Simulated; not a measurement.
# W2 (quintet): from Hartree-Fock to the top rungs, def2-SVP, part 2 of 2

Gaussian basis; def2-SVP, core rule «outside noble gas», up to 8 orbitals frozen. The steps go on from the part before.

### Step 7. CCSDT(Q) on UHF

Contents of in.yaml:

```yaml
crystal:
  periodic: [false, false, false]
  atoms:
    - {symbol: W, position_ang: [0.000000, 0.000000, 0.000000]}
    - {symbol: W, position_ang: [0.000000, 0.000000, 2.278600]}
basis:
  gaussian: {orbitals: def2-SVP}
magnetization: {spin_polarized: true, initial_magnetization: 4}
correlation: {method: ccsdt_q, electrons: outside_noble_gas}
```

The run is started by

```bash
dft run in.yaml --threads 2 --pin off --events-out ev --progress --plain --max-ram 15360MiB --backend cuda --devices 0, --max-vram 18GiB
```

The log of the run, shortened:

```text
Functional definition: HF
  name "HF"
  cite "Fock, Z. Phys. 61, 126 (1930) doi:10.1007/BF01340294"
  parent pbe
[...]
1182 factors; integrals over basis functions are off by at most 2.2e-7 eV
[...]
mean field -3607.80048982 eV, -132.5842225457 hartree, gradient 1.7e-6 eV, S^2 8.185038; 45 other end points of the search recorded, 0 dependent functions left out
determinant -3607.80048982 eV, -132.5842225457 hartree, with singles and doubles -3615.30212314 eV, -132.8599024854 hartree
determinant -3607.59290874 eV, -132.5765940819 hartree, with singles and doubles -3615.36547266 eV, -132.8622305374 hartree
determinant -3607.18686438 eV, -132.5616722268 hartree, with singles and doubles -3614.29330976 eV, -132.8228292775 hartree
determinant -3606.73561461 eV, -132.5450891037 hartree, with singles and doubles -3613.50645527 eV, -132.7939129085 hartree
[...]
determinant -3607.59290874 eV, -132.5765940819 hartree, with singles and doubles -3615.52169521 eV, -132.8679716102 hartree
determinant -3605.18969221 eV, -132.4882775034 hartree, with singles and doubles -3615.32790064 eV, -132.8608497913 hartree
determinant -3605.12806875 eV, -132.4860128830 hartree, with singles and doubles -3615.32894298 eV, -132.8608880964 hartree
8 core orbitals not correlated: weight in the atoms' cores, before any rotation towards them, 0.998 or more for the frozen orbitals, at most 0.001 for the correlated occupied ones
reference -3605.12806875 eV, -132.4860128830 hartree; 8, 4 occupied and 48, 52 virtual orbitals, 1182 factors
second order -14.10436103 eV of doubles, -0.00000000 eV of singles
cycle   1  -8.65681629 eV  change     3.2e0 eV  update   3.1e-1
[...]
cycle  32  -11.10699940 eV  change   -5.1e-7 eV  update   1.4e-7
perturbative correction -0.50085976 eV, -0.0184062567 hartree
WARN: these amplitudes may be one of several solutions (largest doubles amplitude 0.12, level shift 2.79 eV)
Total energy: -3616.73592791 eV, -132.9125938389 hartree
```

Wall time 25 s (1 × H100 (card shared with other runs) with 2 threads of AMD EPYC 7R13, shared host); peak host memory 0.87 GiB.

From the report: ⟨S²⟩ of the determinant 6.045 (pure quintet: 6.00); correlation -11.6079 eV; T1 0.046; largest double amplitude 0.12. The report flags that the cluster equations may have other roots.

### Step 8. CASSCF and MRCISD+Q, 12 electrons in 12 orbitals

Contents of in.yaml:

```yaml
crystal:
  periodic: [false, false, false]
  atoms:
    - {symbol: W, position_ang: [0.000000, 0.000000, 0.000000]}
    - {symbol: W, position_ang: [0.000000, 0.000000, 2.278600]}
basis:
  gaussian: {orbitals: def2-SVP}
magnetization: {spin_polarized: false, initial_magnetization: 4}
correlation: {method: fic_mrcisd_q, electrons: outside_noble_gas, active_space: {window: {electrons: 12, orbitals: 12}, shells: [{species: W, l: s, shell: 6}, {species: W, l: d, shell: 5}]}}
```

Same command.

The log of the run, shortened:

```text
Functional definition: HF
  name "HF"
  cite "Fock, Z. Phys. 61, 126 (1930) doi:10.1007/BF01340294"
  parent pbe
[...]
1182 factors; integrals over basis functions are off by at most 2.2e-7 eV
[...]
mean field -3605.90074184 eV, -132.5144080954 hartree, gradient 9.2e-6 eV, S^2 6.000000; 23 other end points of the search recorded, 0 dependent functions left out
reference -3605.90074184 eV, -132.5144080954 hartree; 16, 12 occupied and 48, 52 virtual orbitals, 1182 factors
state -3611.49412854 eV, -132.7199612653 hartree
contracted CI cycle   1: correlation 0.00000000 eV, 0.0000000000 hartree, residual 1.67e1 eV
contracted CI cycle   2: correlation -4.35621118 eV, -0.1600878080 hartree, residual 2.56e0 eV
contracted CI cycle   3: correlation -4.48845066 eV, -0.1649475192 hartree, residual 6.49e-1 eV
contracted CI cycle   4: correlation -4.49843796 eV, -0.1653145460 hartree, residual 2.23e-1 eV
contracted CI cycle   5: correlation -4.49952579 eV, -0.1653545229 hartree, residual 6.36e-2 eV
contracted CI cycle   6: correlation -4.49962032 eV, -0.1653579967 hartree, residual 2.02e-2 eV
contracted CI cycle   7: correlation -4.49962954 eV, -0.1653583356 hartree, residual 5.95e-3 eV
contracted CI cycle   8: correlation -4.49963034 eV, -0.1653583650 hartree, residual 1.81e-3 eV
contracted CI cycle   9: correlation -4.49963042 eV, -0.1653583680 hartree, residual 5.44e-4 eV
state -3611.49412854 eV, -132.7199612653 hartree; corrected -3616.40933756 eV, -132.9005918650 hartree
Total energy: -3616.40933756 eV, -132.9005918650 hartree
Checks for a lower state left out: starts, orbital_swaps
```

It took 58 s on 1 × H100 (card shared with other runs) with 2 threads of AMD EPYC 7R13, shared host; peak host memory 1.2 GiB.

From the report: 30,849 determinants; active occupations 1.89, 1.80, 1.80, 1.35, 1.16, 1.16, 0.84, 0.84, 0.64, 0.20, 0.20, 0.13.

### Step 9. CASSCF and MRCISD+Q(relaxed), 12 electrons in 12 orbitals

Contents of in.yaml:

```yaml
crystal:
  periodic: [false, false, false]
  atoms:
    - {symbol: W, position_ang: [0.000000, 0.000000, 0.000000]}
    - {symbol: W, position_ang: [0.000000, 0.000000, 2.278600]}
basis:
  gaussian: {orbitals: def2-SVP}
magnetization: {spin_polarized: false, initial_magnetization: 4}
correlation: {method: fic_mrcisd_q_relaxed, electrons: outside_noble_gas, active_space: {window: {electrons: 12, orbitals: 12}, shells: [{species: W, l: s, shell: 6}, {species: W, l: d, shell: 5}]}}
```

Same command.

The log of the run, shortened:

```text
Functional definition: HF
  name "HF"
  cite "Fock, Z. Phys. 61, 126 (1930) doi:10.1007/BF01340294"
  parent pbe
[...]
1182 factors; integrals over basis functions are off by at most 2.2e-7 eV
[...]
mean field -3605.90074184 eV, -132.5144080954 hartree, gradient 9.2e-6 eV, S^2 6.000000; 23 other end points of the search recorded, 0 dependent functions left out
reference -3605.90074184 eV, -132.5144080954 hartree; 16, 12 occupied and 48, 52 virtual orbitals, 1182 factors
state -3611.49412854 eV, -132.7199612653 hartree
contracted CI cycle   1: correlation -0.00000000 eV, -0.0000000000 hartree, residual 1.67e1 eV
contracted CI cycle   2: correlation -4.35621118 eV, -0.1600878080 hartree, residual 2.72e0 eV
contracted CI cycle   3: correlation -4.50382842 eV, -0.1655126418 hartree, residual 8.82e-1 eV
[...]
contracted CI cycle   8: correlation -4.52641379 eV, -0.1663426388 hartree, residual 7.55e-2 eV
contracted CI cycle   9: correlation -4.52650481 eV, -0.1663459837 hartree, residual 5.16e-2 eV
contracted CI cycle  10: correlation -4.52655958 eV, -0.1663479962 hartree, residual 3.37e-2 eV
contracted CI cycle  11: correlation -4.52658033 eV, -0.1663487587 hartree, residual 2.12e-2 eV
contracted CI cycle  12: correlation -4.52658752 eV, -0.1663490230 hartree, residual 1.33e-2 eV
contracted CI cycle  13: correlation -4.52659124 eV, -0.1663491599 hartree, residual 6.83e-3 eV
contracted CI cycle  14: correlation -4.52659199 eV, -0.1663491872 hartree, residual 4.66e-3 eV
contracted CI cycle  15: correlation -4.52659236 eV, -0.1663492009 hartree, residual 2.44e-3 eV
contracted CI cycle  16: correlation -4.52659246 eV, -0.1663492047 hartree, residual 1.56e-3 eV
state -3611.49412854 eV, -132.7199612653 hartree; corrected -3616.44337751 eV, -132.9018428100 hartree
Total energy: -3616.44337751 eV, -132.9018428100 hartree
Checks for a lower state left out: starts, orbital_swaps
```

It took 44 s on 1 × H100 (card shared with other runs) with 2 threads of AMD EPYC 7R13, shared host; peak host memory 1.2 GiB.

From the report: 30,849 determinants; active occupations 1.89, 1.80, 1.80, 1.35, 1.16, 1.16, 0.84, 0.84, 0.64, 0.20, 0.20, 0.13.

### Step 10. CASSCF and NEVPT2, 12 electrons in 12 orbitals

Contents of in.yaml:

```yaml
crystal:
  periodic: [false, false, false]
  atoms:
    - {symbol: W, position_ang: [0.000000, 0.000000, 0.000000]}
    - {symbol: W, position_ang: [0.000000, 0.000000, 2.278600]}
basis:
  gaussian: {orbitals: def2-SVP}
magnetization: {spin_polarized: false, initial_magnetization: 4}
correlation: {method: sc_nevpt2, electrons: outside_noble_gas, active_space: {window: {electrons: 12, orbitals: 12}, shells: [{species: W, l: s, shell: 6}, {species: W, l: d, shell: 5}]}}
```

Launched as before.

The log of the run, shortened:

```text
Functional definition: HF
  name "HF"
  cite "Fock, Z. Phys. 61, 126 (1930) doi:10.1007/BF01340294"
  parent pbe
[...]
1182 factors; integrals over basis functions are off by at most 2.2e-7 eV
[...]
mean field -3605.90074184 eV, -132.5144080954 hartree, gradient 9.2e-6 eV, S^2 6.000000; 23 other end points of the search recorded, 0 dependent functions left out
reference -3605.90074184 eV, -132.5144080954 hartree; 16, 12 occupied and 48, 52 virtual orbitals, 1182 factors
state -3611.49412854 eV, -132.7199612653 hartree
state -3611.49412854 eV, -132.7199612653 hartree; corrected -3615.39445787 eV, -132.8632957245 hartree
Total energy: -3615.39445787 eV, -132.8632957245 hartree
Checks for a lower state left out: starts, orbital_swaps
```

It took 33 s on 1 × H100 (card shared with other runs) with 2 threads of AMD EPYC 7R13, shared host; peak host memory 0.8 GiB.

From the report: 30,849 determinants; active occupations 1.89, 1.80, 1.80, 1.35, 1.16, 1.16, 0.84, 0.84, 0.64, 0.20, 0.20, 0.13.

### Step 11. How many determinants matter

Natural occupations of the CASSCF valence state about the gap (report; correlated orbitals 2 to 11): 1.796, 1.796, 1.354, 1.159, 1.159, 0.840, 0.840, 0.636, 0.204, 0.204. The count of effectively unpaired electrons, Σ n²(2 − n)², is 5.95; a single determinant of this spin has 4.

### Step 12. Misses and costs

No level here is safe as a reference; RCCSDT(Q) serves as a yardstick only. Rows without a time come out of other runs: HF, MP2 and CCSD of CCSD(T), CCSDT of CCSDT(Q), CASSCF and MRCISD of the multireference runs.

| method | energy from the lowest RHF (meV) | from RCCSDT(Q) (meV) | time |
| --- | --- | --- | --- |
| RMP2 | -13570.1 | -2791.3 |  |
| UMP2 | -13331.7 | -2552.9 |  |
| RCCSD | -9329.5 | +1449.3 |  |
| UCCSD | -9428.2 | +1350.6 |  |
| RCCSD(T) | -10365.7 | +413.1 | 74 s |
| UCCSD(T) | -10416.1 | +362.7 | 80 s |
| RCCSDT | -10261.7 | +517.1 |  |
| UCCSDT | -10334.4 | +444.4 |  |
| RCCSDT(Q) | -10778.8 | 0 | 36 s (GPU) |
| UCCSDT(Q) | -10835.3 | -56.5 | 25 s (GPU) |
| CASSCF valence | -5593.5 | +5185.3 |  |
| NEVPT2 valence | -9493.8 | +1285.0 | 33 s (GPU) |
| MRCISD valence | -10093.1 | +685.7 |  |
| MRCISD+Q valence | -10508.7 | +270.1 | 58 s (GPU) |
| MRCISD+Q(relaxed) valence | -10542.7 | +236.1 | 44 s (GPU) |

Some runs used a GPU and others CPU threads alone; cost is compared among the GPU runs only.

Among the levels timed on like hardware and quicker than the yardstick, those that no quicker one beats, quickest first: UCCSDT(Q) (25 s, -56.5 meV).

Not comparable, so not listed: CISD (they don't share determinant, frozen orbitals or solution with the rows shown, or repeat one).

Left out of the table: RHF, UHF (another determinant or state than the rows shown).

The program flags RCCSD(T), UCCSD(T), RCCSDT(Q), UCCSDT(Q) as in doubt (see the logs), so the zero of the table is itself unsure.

### Step 13. Summary of results

This closing draws on all 2 parts.

```
                                quantity        value
          RCCSDT(Q) below the RHF energy  -10.7788 eV
                     RMP2 from RCCSDT(Q)  -2791.3 meV
                     UMP2 from RCCSDT(Q)  -2552.9 meV
                    RCCSD from RCCSDT(Q)  +1449.3 meV
                 RCCSD(T) from RCCSDT(Q)   +413.1 meV
                 UCCSD(T) from RCCSDT(Q)   +362.7 meV
                UCCSDT(Q) from RCCSDT(Q)    -56.5 meV
           NEVPT2 valence from RCCSDT(Q)  +1285.0 meV
         MRCISD+Q valence from RCCSDT(Q)   +270.1 meV
MRCISD+Q(relaxed) valence from RCCSDT(Q)   +236.1 meV
                           T1 diagnostic        0.047
          effectively unpaired electrons         5.95
```

RCCSD(T) lands +413.1 meV from the yardstick (3.8 % of the correlation energy). CCSD(T) misses by +413.1 meV on the restricted determinant and by +362.7 meV on the unrestricted one; the two need not hold the same state or core. The occupations show strong static correlation (6.0 unpaired electrons where one determinant has 4). Coupled cluster took another determinant than the lowest Hartree-Fock one. Warnings: spin contamination; coupled cluster took another determinant than the lowest; large T1 diagnostic.
